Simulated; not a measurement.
Runs of the program on LiRh. Symmetry: P-6m2, No. 187, hexagonal system. The conventional cell has a = 2.652 Å, b = 2.652 Å, c = 4.327 Å, α = 90.00°, β = 90.00°, γ = 120.00°. Rh (site symmetry -6m2) is surrounded by 6 Li at 2.65 Å and 6 Rh at 2.65 Å. Around Li (site symmetry -6m2) lie 6 Rh at 2.65 Å and 6 Li at 2.65 Å. The cell comes from a database or a generator and needn't be the stable form of this composition.

```tsv
task	level	potentials or basis	spin	cell	k mesh	cutoff (eV)	pressure (GPa)
band structure	BLYP	all-electron LAPW, scalar-relativistic	off	as given	11 × 11 × 6	285	(a)
band structure	LDA	all-electron LAPW, relativistic spinors	SOC, no magnetisation	as given	8 × 8 × 5	285	-6.7
band structure	r2SCAN	all-electron LAPW, scalar-relativistic	off	as given	11 × 11 × 6	285	-1.0
relaxation of cell and atoms	LDA	all-electron LAPW, scalar-relativistic	off	relaxed	11 × 11 × 6	-	0.0
```

Alike in all rows: smearing fermi-dirac 0.05 eV; basis error allowed 0.001 eV/atom.

Task: Fill in the values left out.

Result: (a) 6.8.

Caveats: the k mesh is thin for a metal, which can move the energy by tens of meV per atom (some runs).

Not every run made on this cell is shown here.

Wall times with 2 atoms in the input: BLYP band structure, 23 s; r2SCAN band structure, 29 s; LDA cell relaxation, 44 s; LDA band structure with spin-orbit coupling, 94 s. They ran on one thread of Arm Neoverse V1 or Arm Neoverse V2. This isn't a like-for-like benchmark. The hosts were shared, so the times are rough. The program was a development build.
